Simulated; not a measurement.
**Ba: single points about a listed cell**

Aim: see how energy, forces, stress and gap of Ba answer to swapped elements, distortions that keep the symmetry. Nothing is relaxed unless a step says so.

Method: DFT PBE, scalar-relativistic, plane waves, PAW.

## (1) The structure to begin with

It takes space group Fm-3m (No. 225, cubic). Conventional cell: a = 6.465 Å, b = 6.465 Å, c = 6.465 Å, α = 90.00°, β = 90.00°, γ = 90.00°.

Coordinates:

```cif
data_structure
_symmetry_space_group_name_H-M 'Fm-3m'
_symmetry_Int_Tables_number 225
_cell_length_a 6.4653
_cell_length_b 6.4653
_cell_length_c 6.4653
_cell_angle_alpha 90.000
_cell_angle_beta 90.000
_cell_angle_gamma 90.000
_cell_volume 270.25
loop_
_atom_site_label
_atom_site_type_symbol
_atom_site_symmetry_multiplicity
_atom_site_Wyckoff_symbol
_atom_site_fract_x
_atom_site_fract_y
_atom_site_fract_z
_atom_site_occupancy
Ba1 Ba 4 a 0.00000 0.00000 0.00000 1
```

The structure comes from the Materials Project (structure only).

## (2) Substitution of an element, cell strained: Ba → Sr, first probe

The change: Sr takes all sites of Ba, and lengths are scaled by 0.944 as a first guess of the size; strain xx, yy, zz, yz, xz, xy = +2.0, +2.0, +2.0, +0.0, +0.0, +0.0 %.

File input.yaml:

```yaml
crystal:
  lattice:
    - [0.0, 3.1146554392, 3.1146554392]
    - [3.1146554392, 0.0, 3.1146554392]
    - [3.1146554392, 3.1146554392, 0.0]
  atoms:
    - { symbol: Sr, position: [0.0, 0.0, 0.0] }
basis:
  ecutwfc: 420
kpoints:
  mp_grid: { grid: [6, 6, 6] }
hamiltonian:
  xc: pbe
scf:
  occupations: { method: gaussian, width: 0.1 }
output:
  forces: true
  stress: true
  eigenvalues: true
```

On the command line:

```sh
$ dft run input.yaml --threads 1 --pin off --max-ram 1331MiB --backend cpu --events-out ev --progress --plain --runs-dir out
```

The program printed:

```text
Warning: RAYON_NUM_THREADS=1 ignored (pool sized by the plan → 1); use --threads N
Engine: dft, x86_64-unknown-linux-gnu
Pseudopotentials: kind: paw
Pseudopotential: Sr, paw, valence charge 10, recommended cutoff 420 eV (normal), Sr.paw
Functional definition: PBE
  parameter kappa = 0.804
  parameter beta = 0.06672455060314922
  exchange = pbe_x(kappa = kappa, mu = beta*pi^2/3)
  correlation = pbe_c(beta = beta)
Crystal: 1 atoms, lattice volume = 60.431 Å³
Basis set: ecut = 420 eV, 1243 PW (Γ), exchange–correlation on 60×60×60 points (8 copies of the dense FFT grid, shifted against one another)
Bands: 9, of which v1, the nominal top of the filled ones, is band 5 counted from 1 (4 counted from 0)
Symmetry: 48 space group operations
Space group: Fm-3m (ITA 225), of the structure as read, at distance tolerance 3.9e-5 Å
k-points: 16 of 216
Non-local potential: Sr, projectors of the file, l = 0: 3, l = 1: 2, l = 2: 2
PAW form: soft (Blöchl's): semilocal exchange-correlation on the pseudo side does not see the compensation charge
PAW one-centre angular grid: Sr, 110 points (default); XC on 64 Gauss nodes
Initial density: superposition of atomic densities (neutral atoms: chi_scale 0, normalization atom), corrected by the library's trained network
Initial wavefunctions: pseudopotential atomic-orbital guess
Functional: x = pbe(κ = 0.804, μ = 0.2195149727645171), c = pbe(β = 0.06672455060314922)
SCF iter   1: F=—  HF=-3544.183533 eV  |F-HF|=—  |Δ(HF+E_count)|=         —  Δρ=5.64e-4  dr2=9.11e-5  ethr=1.77e-3  ⟨swp⟩=6.6  Hψ=1237  notcnv=0
preconditioner: auto → Kerker (q_TF=auto, 2.022 Å⁻¹)  [metal: Δε(μ)=0.056 eV  Ē_g=3.309 eV  σ=0.100 eV  W_gap=0.31  n_scr=14 (ndim 8)  ℏωp=6.8 eV  f_vac=0.000  D(μ)=2.95/eV (n_scr^D=26)]
SCF iter   2: F=—  HF=-3544.184131 eV  |F-HF|=—  |Δ(HF+E_count)|=   5.98e-4  Δρ=3.31e-4  dr2=3.87e-5  ethr=9.11e-7  ⟨swp⟩=3.1  Hψ=413  notcnv=0
SCF iter   3: F=—  HF=-3544.184202 eV  |F-HF|=—  |Δ(HF+E_count)|=   7.06e-5  Δρ=1.10e-4  dr2=3.73e-6  ethr=3.87e-7  ⟨swp⟩=3.0  Hψ=226  notcnv=0
SCF iter   4: F=—  HF=-3544.184203 eV  |F-HF|=—  |Δ(HF+E_count)|=   7.47e-7  Δρ=5.81e-5  dr2=1.46e-6  ethr=3.73e-8  ⟨swp⟩=1.0  Hψ=144  notcnv=0
iter 5 did not close the SCF: its close was put off for the readings that it lacked (scf_convergence_deferred on its scf_iter line)
SCF iter   5: F=-3544.184203 eV  HF=-3544.184203 eV  |F-HF|=1.16e-8  |Δ(HF+E_count)|=   2.41e-7  Δρ=1.53e-5  dr2=5.43e-8  ethr=1.46e-8  ⟨swp⟩=2.1  Hψ=195  notcnv=0
SCF iter   6: F=-3544.184203 eV  HF=-3544.184203 eV  |F-HF|=8.70e-10  |Δ(HF+E_count)|=   1.88e-8  Δρ=1.70e-6  dr2=1.39e-9  ethr=5.43e-10  ⟨swp⟩=3.5  Hψ=724  notcnv=0
SCF 1 converged in 6 iterations: F = -3544.184203 eV  dr2 = 1.39e-9
SCF converged after 6 iterations
Free energy (F): -3544.184203 eV
Harris-Foulkes:  -3544.184203 eV  (|F-HF|=8.70e-10)
Internal energy: -3544.169449 eV  (E = F + TS)
E sigma→0 (E₀):  -3544.176826 eV
Entropy (-TS):   -0.014754 eV (-14.754 meV/atom)
Fermi energy:    4.429835 eV
--- Per-component energies (eV) ---
  E_band       = -143.815960
  E_kinetic    = 240.682455
  E_local      = -796.477950  (includes V_loc(G=0)·N_el)
  E_nonlocal   = 202.760884
  E_hartree    = 204.332568
  E_xc         = -170.851092
  E_vxc        = -158.741162  (∫ρ·V_xc dr)
  E_paw        = -2694.699042  (= ΣΔE_a)
  E_vpaw       = -40.705625  (= ΣTr[D̂ρ^β])
  E_aug_tail   = -0.000001  (compensation charges beyond the density's cutoff)
  E_ewald      = -529.917271
  E_smearing   = -0.014754  (= −TS)
  E_closure    = -0.000000  (closes the sum)
  Σ components = -3544.184203   (vs F -3544.184203, Δ=0.00e0)
--- Forces (eV/Å), atoms counted from 1 ---
  atom   1  Sr    -0.00000000    -0.00000000     0.00000000
  max |Σ_I F_I| component: 5.34e-32 eV/Å
--- Stress (GPa, compression-positive) ---
       -0.961104       0.000000      -0.000000
        0.000000      -0.961104      -0.000000
        0.000000      -0.000000      -0.961104
  P = ⅓ Tr σ = -0.9611 GPa (-9.611 kbar)
--- Band table (eV; the first three rows and the last of 16) ---
  k-point 0: bands = ["-32.3194", "-14.2220", "-14.2220", "-14.2220", "0.9474", "6.6971", "6.6971", "6.6971", "8.0235"]
  k-point 1: bands = ["-32.3172", "-14.2572", "-14.2269", "-14.2269", "1.3482", "6.1463", "6.8374", "6.8374", "7.8714"]
  k-point 2: bands = ["-32.3128", "-14.3266", "-14.2366", "-14.2366", "2.4057", "5.1827", "6.7158", "6.7158", "8.3351"]
  k-point 15: bands = ["-32.3077", "-14.3332", "-14.2933", "-14.2741", "4.3443", "4.9393", "5.1537", "6.9478", "9.2288"]
```

It took 2.7 s on 1 thread of an x86-64 CPU, shared host; peak memory 0.29 GiB.

## (3) Substitution of an element, cell strained: Ba → Sr

Edit input.yaml of step 2 so:

```diff
@@ -10,3 +10,3 @@
 kpoints:
-  mp_grid: { grid: [6, 6, 6] }
+  mp_grid: { grid: [12, 12, 12] }
 hamiltonian:
```

On the command line:

```sh
$ dft run input.yaml --threads 1 --pin off --max-ram 1331MiB --backend cpu --events-out ev --progress --plain --runs-dir out
```

The program printed:

```text
Warning: RAYON_NUM_THREADS=1 ignored (pool sized by the plan → 1); use --threads N
[... 8 set-up lines as earlier in the session ...]
Crystal: 1 atoms, lattice volume = 60.431 Å³
Basis set: ecut = 420 eV, 1243 PW (Γ), exchange–correlation on 60×60×60 points (8 copies of the dense FFT grid, shifted against one another)
Bands: 9, of which v1, the nominal top of the filled ones, is band 5 counted from 1 (4 counted from 0)
[... 2 set-up lines as earlier in the session ...]
k-points: 72 of 1728
[... 6 set-up lines as earlier in the session ...]
SCF iter   1: F=—  HF=-3544.204651 eV  |F-HF|=—  |Δ(HF+E_count)|=         —  Δρ=6.77e-4  dr2=3.37e-4  ethr=1.77e-3  ⟨swp⟩=6.8  Hψ=5672  notcnv=0
preconditioner: auto → Kerker (q_TF=auto, 2.022 Å⁻¹)  [metal: Δε(μ)=0.023 eV  Ē_g=3.350 eV  σ=0.100 eV  W_gap=0.13  n_scr=14 (ndim 8)  ℏωp=6.8 eV  f_vac=0.000  D(μ)=1.86/eV (n_scr^D=14)]
SCF iter   2: F=—  HF=-3544.205167 eV  |F-HF|=—  |Δ(HF+E_count)|=   5.17e-4  Δρ=3.91e-4  dr2=1.60e-4  ethr=3.37e-6  ⟨swp⟩=3.2  Hψ=1786  notcnv=0
SCF iter   3: F=—  HF=-3544.205216 eV  |F-HF|=—  |Δ(HF+E_count)|=   4.91e-5  Δρ=1.50e-4  dr2=1.95e-5  ethr=1.60e-6  ⟨swp⟩=1.3  Hψ=680  notcnv=0
SCF iter   4: F=—  HF=-3544.205212 eV  |F-HF|=—  |Δ(HF+E_count)|=   3.99e-6  Δρ=6.03e-5  dr2=2.34e-6  ethr=1.95e-7  ⟨swp⟩=1.0  Hψ=648  notcnv=0
iter 5 did not close the SCF: its close was put off for the readings that it lacked (scf_convergence_deferred on its scf_iter line)
SCF iter   5: F=-3544.205212 eV  HF=-3544.205212 eV  |F-HF|=8.93e-10  |Δ(HF+E_count)|=   9.54e-8  Δρ=1.10e-5  dr2=5.65e-8  ethr=2.34e-8  ⟨swp⟩=1.7  Hψ=709  notcnv=0
SCF iter   6: F=-3544.205212 eV  HF=-3544.205212 eV  |F-HF|=9.90e-10  |Δ(HF+E_count)|=   3.64e-9  Δρ=1.78e-6  dr2=3.39e-9  ethr=5.65e-10  ⟨swp⟩=4.2  Hψ=3612  notcnv=0
SCF 1 converged in 6 iterations: F = -3544.205212 eV  dr2 = 3.39e-9
SCF converged after 6 iterations
Free energy (F): -3544.205212 eV
Harris-Foulkes:  -3544.205212 eV  (|F-HF|=9.90e-10)
Internal energy: -3544.195934 eV  (E = F + TS)
E sigma→0 (E₀):  -3544.200573 eV
Entropy (-TS):   -0.009279 eV (-9.279 meV/atom)
Fermi energy:    4.429829 eV
--- Per-component energies (eV) ---
  E_band       = -143.938912
  E_kinetic    = 240.613245
  E_local      = -796.377935  (includes V_loc(G=0)·N_el)
  E_nonlocal   = 202.796899
  E_hartree    = 204.236359
  E_xc         = -170.844033
  E_vxc        = -158.729635  (∫ρ·V_xc dr)
  E_paw        = -2694.703196  (= ΣΔE_a)
  E_vpaw       = -40.715577  (= ΣTr[D̂ρ^β])
  E_aug_tail   = -0.000001  (compensation charges beyond the density's cutoff)
  E_ewald      = -529.917271
  E_smearing   = -0.009279  (= −TS)
  E_closure    = -0.000000  (closes the sum)
  Σ components = -3544.205212   (vs F -3544.205212, Δ=0.00e0)
--- Forces (eV/Å), atoms counted from 1 ---
  atom   1  Sr    -0.00000000    -0.00000000    -0.00000000
  max |Σ_I F_I| component: 3.08e-32 eV/Å
--- Stress (GPa, compression-positive) ---
       -0.965407       0.000000       0.000000
        0.000000      -0.965407       0.000000
        0.000000      -0.000000      -0.965407
  P = ⅓ Tr σ = -0.9654 GPa (-9.654 kbar)
--- Band table (eV; the first three rows and the last of 72) ---
  k-point 0: bands = ["-32.3318", "-14.2335", "-14.2335", "-14.2335", "0.9464", "6.6921", "6.6921", "6.6921", "8.0164"]
  k-point 1: bands = ["-32.3313", "-14.2430", "-14.2348", "-14.2348", "1.0487", "6.5308", "6.7396", "6.7396", "7.9539"]
  k-point 2: bands = ["-32.3297", "-14.2687", "-14.2384", "-14.2384", "1.3471", "6.1423", "6.8323", "6.8323", "7.8647"]
  k-point 71: bands = ["-32.3202", "-14.3247", "-14.3247", "-14.2858", "4.5704", "5.0311", "5.0311", "6.4639", "9.2223"]
```

It took 7.2 s on 1 thread of an x86-64 CPU, shared host; peak memory 0.34 GiB.

## (4) Changing settings: lower_state_search off

Edit input.yaml of step 3 so:

```diff
@@ -15,5 +15,6 @@
   occupations: { method: gaussian, width: 0.1 }
+  lower_state_search: "off"
 output:
   forces: true
+  eigenvalues: true
   stress: true
-  eigenvalues: true
```

On the command line:

```sh
$ dft run input.yaml --threads 1 --pin off --max-ram 1331MiB --backend cpu --events-out ev --progress --plain --runs-dir out
```

The program printed:

```text
Warning: RAYON_NUM_THREADS=1 ignored (pool sized by the plan → 1); use --threads N
[... 8 set-up lines as earlier in the session ...]
Crystal: 1 atoms, lattice volume = 60.431 Å³
Basis set: ecut = 420 eV, 1243 PW (Γ), exchange–correlation on 60×60×60 points (8 copies of the dense FFT grid, shifted against one another)
Bands: 9, of which v1, the nominal top of the filled ones, is band 5 counted from 1 (4 counted from 0)
[... 2 set-up lines as earlier in the session ...]
k-points: 72 of 1728
[... 6 set-up lines as earlier in the session ...]
SCF iter   1: F=—  HF=-3544.204651 eV  |F-HF|=—  |Δ(HF+E_count)|=         —  Δρ=6.77e-4  dr2=3.37e-4  ethr=1.77e-3  ⟨swp⟩=6.8  Hψ=5672  notcnv=0
preconditioner: auto → Kerker (q_TF=auto, 2.022 Å⁻¹)  [metal: Δε(μ)=0.023 eV  Ē_g=3.350 eV  σ=0.100 eV  W_gap=0.13  n_scr=14 (ndim 8)  ℏωp=6.8 eV  f_vac=0.000  D(μ)=1.86/eV (n_scr^D=14)]
SCF iter   2: F=—  HF=-3544.205167 eV  |F-HF|=—  |Δ(HF+E_count)|=   5.17e-4  Δρ=3.91e-4  dr2=1.60e-4  ethr=3.37e-6  ⟨swp⟩=3.2  Hψ=1786  notcnv=0
SCF iter   3: F=—  HF=-3544.205216 eV  |F-HF|=—  |Δ(HF+E_count)|=   4.91e-5  Δρ=1.50e-4  dr2=1.95e-5  ethr=1.60e-6  ⟨swp⟩=1.3  Hψ=680  notcnv=0
SCF iter   4: F=—  HF=-3544.205212 eV  |F-HF|=—  |Δ(HF+E_count)|=   3.99e-6  Δρ=6.03e-5  dr2=2.34e-6  ethr=1.95e-7  ⟨swp⟩=1.0  Hψ=648  notcnv=0
iter 5 did not close the SCF: its close was put off for the readings that it lacked (scf_convergence_deferred on its scf_iter line)
SCF iter   5: F=-3544.205212 eV  HF=-3544.205212 eV  |F-HF|=8.93e-10  |Δ(HF+E_count)|=   9.54e-8  Δρ=1.10e-5  dr2=5.65e-8  ethr=2.34e-8  ⟨swp⟩=1.7  Hψ=709  notcnv=0
SCF iter   6: F=-3544.205212 eV  HF=-3544.205212 eV  |F-HF|=9.90e-10  |Δ(HF+E_count)|=   3.64e-9  Δρ=1.78e-6  dr2=3.39e-9  ethr=5.65e-10  ⟨swp⟩=4.2  Hψ=3612  notcnv=0
SCF 1 converged in 6 iterations: F = -3544.205212 eV  dr2 = 3.39e-9
SCF converged after 6 iterations
Free energy (F): -3544.205212 eV
Harris-Foulkes:  -3544.205212 eV  (|F-HF|=9.90e-10)
Internal energy: -3544.195934 eV  (E = F + TS)
E sigma→0 (E₀):  -3544.200573 eV
Entropy (-TS):   -0.009279 eV (-9.279 meV/atom)
Fermi energy:    4.429829 eV
--- Per-component energies (eV) ---
  E_band       = -143.938912
  E_kinetic    = 240.613245
  E_local      = -796.377935  (includes V_loc(G=0)·N_el)
  E_nonlocal   = 202.796899
  E_hartree    = 204.236359
  E_xc         = -170.844033
  E_vxc        = -158.729635  (∫ρ·V_xc dr)
  E_paw        = -2694.703196  (= ΣΔE_a)
  E_vpaw       = -40.715577  (= ΣTr[D̂ρ^β])
  E_aug_tail   = -0.000001  (compensation charges beyond the density's cutoff)
  E_ewald      = -529.917271
  E_smearing   = -0.009279  (= −TS)
  E_closure    = -0.000000  (closes the sum)
  Σ components = -3544.205212   (vs F -3544.205212, Δ=0.00e0)
--- Forces (eV/Å), atoms counted from 1 ---
  atom   1  Sr    -0.00000000    -0.00000000    -0.00000000
  max |Σ_I F_I| component: 3.08e-32 eV/Å
--- Stress (GPa, compression-positive) ---
       -0.965407       0.000000       0.000000
        0.000000      -0.965407       0.000000
        0.000000      -0.000000      -0.965407
  P = ⅓ Tr σ = -0.9654 GPa (-9.654 kbar)
--- Band table (eV; the first three rows and the last of 72) ---
  k-point 0: bands = ["-32.3318", "-14.2335", "-14.2335", "-14.2335", "0.9464", "6.6921", "6.6921", "6.6921", "8.0164"]
  k-point 1: bands = ["-32.3313", "-14.2430", "-14.2348", "-14.2348", "1.0487", "6.5308", "6.7396", "6.7396", "7.9539"]
  k-point 2: bands = ["-32.3297", "-14.2687", "-14.2384", "-14.2384", "1.3471", "6.1423", "6.8323", "6.8323", "7.8647"]
  k-point 71: bands = ["-32.3202", "-14.3247", "-14.3247", "-14.2858", "4.5704", "5.0311", "5.0311", "6.4639", "9.2223"]
```

Wall time 7.3 s (1 thread of an x86-64 CPU, shared host); peak memory 0.33 GiB.

| run | ending | energy change | pressure (GPa) | gap (eV) | force (eV/Å) | cycles | time |
| --- | --- | --- | --- | --- | --- | --- | --- |
| step 3 | converged | 0 | -1.0 | 0.00 | 0.00 | 6 | 7.2 s |
| variant | converged | 0.0 meV/atom | -1.0 | 0.00 | 0.00 | 6 | 7.3 s |

The changed input (search for lower states) leaves the energy the same to the digits printed.

## (5) Substitution of an element, cell strained: Ba → Be, first probe

What differs from the listed cell: Be takes all sites of Ba, and lengths are scaled by 0.668 as a first guess of the size; strain xx, yy, zz, yz, xz, xy = +1.0, +1.0, +1.0, +0.0, +0.0, +0.0 %.

File input.yaml:

```yaml
crystal:
  lattice:
    - [0.0, 2.1806891127, 2.1806891127]
    - [2.1806891127, 0.0, 2.1806891127]
    - [2.1806891127, 2.1806891127, 0.0]
  atoms:
    - { symbol: Be, position: [0.0, 0.0, 0.0] }
basis:
  ecutwfc: 420
kpoints:
  mp_grid: { grid: [8, 8, 8] }
hamiltonian:
  xc: pbe
scf:
  occupations: { method: gaussian, width: 0.1 }
output:
  forces: true
  stress: true
  eigenvalues: true
```

On the command line:

```sh
$ dft run input.yaml --threads 1 --pin off --max-ram 1331MiB --backend cpu --events-out ev --progress --plain --runs-dir out
```

The program printed:

```text
Warning: RAYON_NUM_THREADS=1 ignored (pool sized by the plan → 1); use --threads N
[... 2 set-up lines as earlier in the session ...]
Pseudopotential: Be, paw, valence charge 2, recommended cutoff 420 eV (normal), Be.paw
[... 5 set-up lines as earlier in the session ...]
Crystal: 1 atoms, lattice volume = 20.740 Å³
Basis set: ecut = 420 eV, 411 PW (Γ), exchange–correlation on 48×48×48 points (8 copies of the dense FFT grid, shifted against one another)
Bands: 5, of which v1, the nominal top of the filled ones, is band 1 counted from 1 (0 counted from 0)
[... 1 set-up line as earlier in the session ...]
Space group: Fm-3m (ITA 225), of the structure as read, at distance tolerance 2.7e-5 Å
k-points: 29 of 512
Non-local potential: Be, projectors of the file, l = 0: 2, l = 1: 2, l = 2: 1
[... 1 set-up line as earlier in the session ...]
PAW one-centre angular grid: Be, 110 points (default); XC on 64 Gauss nodes
[... 3 set-up lines as earlier in the session ...]
SCF iter   1: F=—  HF=-90.949411 eV  |F-HF|=—  |Δ(HF+E_count)|=         —  Δρ=6.79e-4  dr2=5.36e-5  ethr=1.77e-3  ⟨swp⟩=5.1  Hψ=1392  notcnv=0
preconditioner: auto → none  [insulator: Δε(μ)=0.148 eV  Ē_g=9.313 eV  σ=0.100 eV  W_gap=0.68  n_scr=0 (ndim 8)  ℏωp=11.5 eV  f_vac=0.000  D(μ)=0.86/eV (n_scr^D=8)  ε∞_Penn≈2.5]
SCF iter   2: F=—  HF=-90.949368 eV  |F-HF|=—  |Δ(HF+E_count)|=   4.27e-5  Δρ=3.42e-4  dr2=1.24e-5  ethr=2.68e-6  ⟨swp⟩=1.3  Hψ=385  notcnv=0
iter 3 did not close the SCF: its close was put off for the readings that it lacked (scf_convergence_deferred on its scf_iter line)
SCF iter   3: F=-90.949437 eV  HF=-90.949437 eV  |F-HF|=3.58e-8  |Δ(HF+E_count)|=   6.82e-5  Δρ=1.64e-5  dr2=5.65e-8  ethr=6.19e-7  ⟨swp⟩=1.9  Hψ=198  notcnv=0
iter 4 did not close the SCF: its close was put off for the readings that it lacked (scf_convergence_deferred on its scf_iter line)
SCF iter   4: F=-90.949437 eV  HF=-90.949437 eV  |F-HF|=1.61e-9  |Δ(HF+E_count)|=   3.69e-8  Δρ=4.35e-6  dr2=4.24e-9  ethr=2.82e-9  ⟨swp⟩=1.0  Hψ=169  notcnv=0
iter 5 did not close the SCF: its close was put off for the readings that it lacked (scf_convergence_deferred on its scf_iter line)
SCF iter   5: F=-90.949437 eV  HF=-90.949437 eV  |F-HF|=7.83e-12  |Δ(HF+E_count)|=   2.05e-9  Δρ=3.96e-7  dr2=3.23e-11  ethr=2.12e-10  ⟨swp⟩=1.9  Hψ=198  notcnv=0
SCF iter   6: F=-90.949437 eV  HF=-90.949437 eV  |F-HF|=2.84e-14  |Δ(HF+E_count)|=  5.31e-12  Δρ=1.72e-8  dr2=3.74e-14  ethr=1.61e-12  ⟨swp⟩=1.0  Hψ=400  notcnv=0
SCF 1 converged in 6 iterations: F = -90.949437 eV  dr2 = 3.74e-14
SCF converged after 6 iterations
Free energy (F): -90.949437 eV
Harris-Foulkes:  -90.949437 eV  (|F-HF|=2.84e-14)
Internal energy: -90.945148 eV  (E = F + TS)
E sigma→0 (E₀):  -90.947292 eV
Entropy (-TS):   -0.004289 eV (-4.289 meV/atom)
Fermi energy:    1.150053 eV
--- Per-component energies (eV) ---
  E_band       = -2.349691
  E_kinetic    = 11.790244
  E_local      = -1.687061  (includes V_loc(G=0)·N_el)
  E_nonlocal   = 4.141835
  E_hartree    = 0.114662
  E_xc         = -15.845456
  E_vxc        = -15.693533  (∫ρ·V_xc dr)
  E_paw        = -59.184360  (= ΣΔE_a)
  E_vpaw       = -1.130500  (= ΣTr[D̂ρ^β])
  E_aug_tail   = -0.000000  (compensation charges beyond the density's cutoff)
  E_ewald      = -30.275012
  E_smearing   = -0.004289  (= −TS)
  E_closure    = 0.000000  (closes the sum)
  Σ components = -90.949437   (vs F -90.949437, Δ=0.00e0)
--- Forces (eV/Å), atoms counted from 1 ---
  atom   1  Be    -0.00000000    -0.00000000     0.00000000
  max |Σ_I F_I| component: 3.98e-33 eV/Å
--- Stress (GPa, compression-positive) ---
      -20.363536      -0.000000       0.000000
       -0.000000     -20.363536       0.000000
        0.000000       0.000000     -20.363536
  P = ⅓ Tr σ = -20.3635 GPa (-203.635 kbar)
--- Band table (eV; the first three rows and the last of 29) ---
  k-point 0: bands = ["-5.0833", "10.4358", "10.4358", "10.4358", "18.0920"]
  k-point 1: bands = ["-4.7636", "9.0436", "10.1886", "10.1886", "16.7014"]
  k-point 2: bands = ["-3.8066", "5.9947", "9.7156", "9.7156", "16.4836"]
  k-point 28: bands = ["2.6373", "2.6373", "3.8934", "4.0582", "14.6511"]
```

It took 1.9 s on 1 thread of an x86-64 CPU, shared host; peak memory 0.27 GiB.

(Continued in part 2 of 2.)
